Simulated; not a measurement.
**CsCaBr3 (Pm-3m): relaxation of the ions**

The task is a relaxation of the ions, for CsCaBr3 (Pm-3m).

All numbers are computed with an electronic-structure code, driven from Python. Level of theory: DFT PBEsol, plane waves, PAW.

**1. Starting point**

The structure is cubic, space group Pm-3m (No. 221). Conventional cell: a = 5.709 Å, b = 5.709 Å, c = 5.709 Å, α = 90.00°, β = 90.00°, γ = 90.00°. Around Cs (site symmetry m-3m) lie 12 Br at 4.04 Å. Ca (site symmetry m-3m) has 6 Br at 2.85 Å as nearest neighbours. Br (site symmetry 4/mmm) is surrounded by 2 Ca at 2.85 Å and 4 Cs at 4.04 Å.

No structure file is read: the coordinates are typed or built in the script.

**2. Script**

Input file relax_cscabr3.py:

```python
import warnings

import dft as az
from ase import Atoms
from ase.data import atomic_numbers
from ase.io import write
import matplotlib.pyplot as plt
import numpy as np
import spglib

warnings.simplefilter("ignore", az.DeckWarning)

atoms = Atoms(
    ["Cs", "Ca", "Br", "Br", "Br"],
    scaled_positions=[
        (0.0, 0.0, 0.0),
        (0.5, 0.5, 0.5),
        (0.5, 0.0, 0.5),
        (0.0, 0.5, 0.5),
        (0.5, 0.5, 0.0),
    ],
    cell=[
        (5.708666, 0.0, 0.0),
        (0.0, 5.708666, 0.0),
        (0.0, 0.0, 5.708666),
    ],
    pbc=True,
)
atoms.rattle(stdev=0.075, seed=34)
system = az.Crystal.from_ase(atoms)

calc = (
    system.calculation()
    .scf(tolerance=1e-07)
    .occupations(az.OccupationsMethod.FIXED)
    .kpoints(3, 3, 3)
    .functional("pbesol")
    .pseudopotentials("paw")
    .basis(31 * az.Ry)
    .relax(max_steps=60)
)
steps = []


def collect(event):
    if event["event"] == "relax_step":
        steps.append(event["data"])


outcome = calc.session().plan().execute(on_event=collect)
data = outcome.report
for s in steps:
    flag = "" if s["accepted"] else "  (rejected)"
    print("step %2d  E = %.5f eV  largest force component = %.4f eV/A%s" % (s["step"], s["lagrangian_ev"], s["allowed_force_max_ev_ang"], flag))

first, last = steps[0], steps[-1]
symbols = [site.symbol for site in outcome.lattice.sites]
print(f"energy gained {first['lagrangian_ev'] - last['lagrangian_ev']:.4f} eV in {len(steps) - 1} steps")

fractions = [site.position_frac for site in outcome.lattice.sites]
numbers = [atomic_numbers[s] for s in symbols]
for tolerance in (1e-3, 1e-2, 1e-1):
    print(f"space group at {tolerance} A:", spglib.get_spacegroup((outcome.lattice.cell_ang, fractions, numbers), symprec=tolerance))

relaxed = Atoms(symbols, positions=[site.position_ang for site in outcome.lattice.sites], cell=outcome.lattice.cell_ang, pbc=True)
write("relaxed.vasp", relaxed, format="vasp")

fig, (top, bottom) = plt.subplots(2, 1, sharex=True, figsize=(4.5, 4))
top.plot([s["lagrangian_ev"] - last["lagrangian_ev"] for s in steps], "o-")
top.set_ylabel("E - E(final) (eV)")
bottom.semilogy([max(s["allowed_force_max_ev_ang"], 1e-6) for s in steps], "s-")
bottom.set(xlabel="step", ylabel="largest force (eV/A)")
fig.tight_layout()
fig.savefig("relax.png", dpi=100)

print(f"free energy      {data['free_energy_ev']:.5f} eV")
print(f"per atom         {data['free_energy_ev'] / len(outcome.lattice.sites):.5f} eV")
print(f"SCF iterations   {data['n_iterations']}  (converged: {data['converged']})")
```

**3. What the engine is handed**

The engine receives this input:

```yaml
crystal:
  lattice:
    - [5.708666, 0.0, 0.0]
    - [0.0, 5.708666, 0.0]
    - [0.0, 0.0, 5.708666]
  atoms:
    - { symbol: Cs, position: [0.0032034861642071836, -0.009818206848223007, -0.020510619222400734] }
    - { symbol: Ca, position: [0.4939006793996688, 0.49537463291727857, 0.48316386161616004] }
    - { symbol: Br, position: [0.5038007904101801, 0.012875536572261282, 0.506278930432991] }
    - { symbol: Br, position: [0.0059228127891764225, 0.5098855422112615, 0.49329214837191954] }
    - { symbol: Br, position: [0.49072788453834953, 0.4944253536757177, -0.0030501275503809454] }
basis:
  ecutwfc: 421.77648681281397
kpoints:
  mp_grid:
    grid: [3, 3, 3]
hamiltonian:
  xc: pbesol
  pseudopotentials:
    kind: paw
scf:
  convergence:
    dr2_threshold: 1.0e-07
  occupations:
    method: fixed
relax:
  max_steps: 60
```

**4. Running it**

Launch:

```
> python relax_cscabr3.py
```

Log:

```text
step  1  E = -15598.81129 eV  largest force component = 0.4166 eV/A
step  2  E = -15598.84074 eV  largest force component = 0.1440 eV/A
step  3  E = -15598.85160 eV  largest force component = 0.0063 eV/A
step  4  E = -15598.85172 eV  largest force component = 0.0044 eV/A
step  5  E = -15598.85176 eV  largest force component = 0.0051 eV/A
step  6  E = -15598.85180 eV  largest force component = 0.0021 eV/A
energy gained 0.0405 eV in 5 steps
space group at 0.001 A: P1 (1)
space group at 0.01 A: Pm-3m (221)
space group at 0.1 A: Pm-3m (221)
free energy      -15598.85180 eV
per atom         -3119.77036 eV
SCF iterations   5  (converged: True)
```

Wall time 15 s (1 thread of Intel Xeon 6975P-C (Granite Rapids), shared host); peak memory 0.55 GiB.

File relaxed.vasp afterwards:

```text
Cs Ca Br
 1.0000000000000000
     5.7086660000000000    0.0000000000000000    0.0000000000000000
     0.0000000000000000    5.7086660000000000    0.0000000000000000
     0.0000000000000000    0.0000000000000000    5.7086660000000000
 Cs  Ca  Br
   1   1   3
Cartesian
 -0.0030166575768923  0.0027090950168092 -0.0471377395575974
  2.8520605933432699  2.8581693786391580  2.8092421183972469
  2.8500911786297602  0.0033493614422904  2.8053129369391980
 -0.0028903897627266  2.8558929401638662  2.8079124939251590
  2.8528003164771172  2.8585362879611695 -0.0453917023466030
```

Lines on the test bed's own set-up are left out of the output.

**5. The run's own record**

From the engine's report, whether the script printed it or not:

```csv
item,value
SCF cycles in all,32
k-points solved,14
plane waves,3743
bands,25
valence electrons,40
free energy (eV),-15598.85180
Fermi level (eV),1.983
"lowest empty less highest filled level on the mesh, by band count (eV)",4.459
```

**6. How the relaxation went**

Relaxation path:

| step | energy from step 1 (eV/cell) | largest force component (eV/Å) |
| --- | --- | --- |
| 1 | 0.0000 | 0.4166 |
| 2 | -0.0295 | 0.1440 |
| 3 | -0.0403 | 0.0063 |
| 4 | -0.0404 | 0.0044 |
| 5 | -0.0405 | 0.0051 |
| 6 | -0.0405 | 0.0021 |

Step 1 is the start.

**7. Results**

| quantity | value |
| --- | --- |
| free energy | -15598.8518 eV (-3119.7704 eV/atom) |
| moves of the relaxation | 5 |
| energy gained | 8.1 meV/atom |
| last largest force component | 0.0021 eV/Å |

What this shows: After 5 moves the largest shift is 0.113 Å, of atom 3 (Br). The script had first distorted the structure, so the gain undoes that, in part or whole. Within 0.02 Å the atoms end in space group Pm-3m, from P1 at the start. What to keep in mind:
- Energies along a relaxation are free energies. A last row that repeats the one before re-solves the same geometry more tightly.
- The structure comes from a database of computed cells and needn't be a stable or known phase.
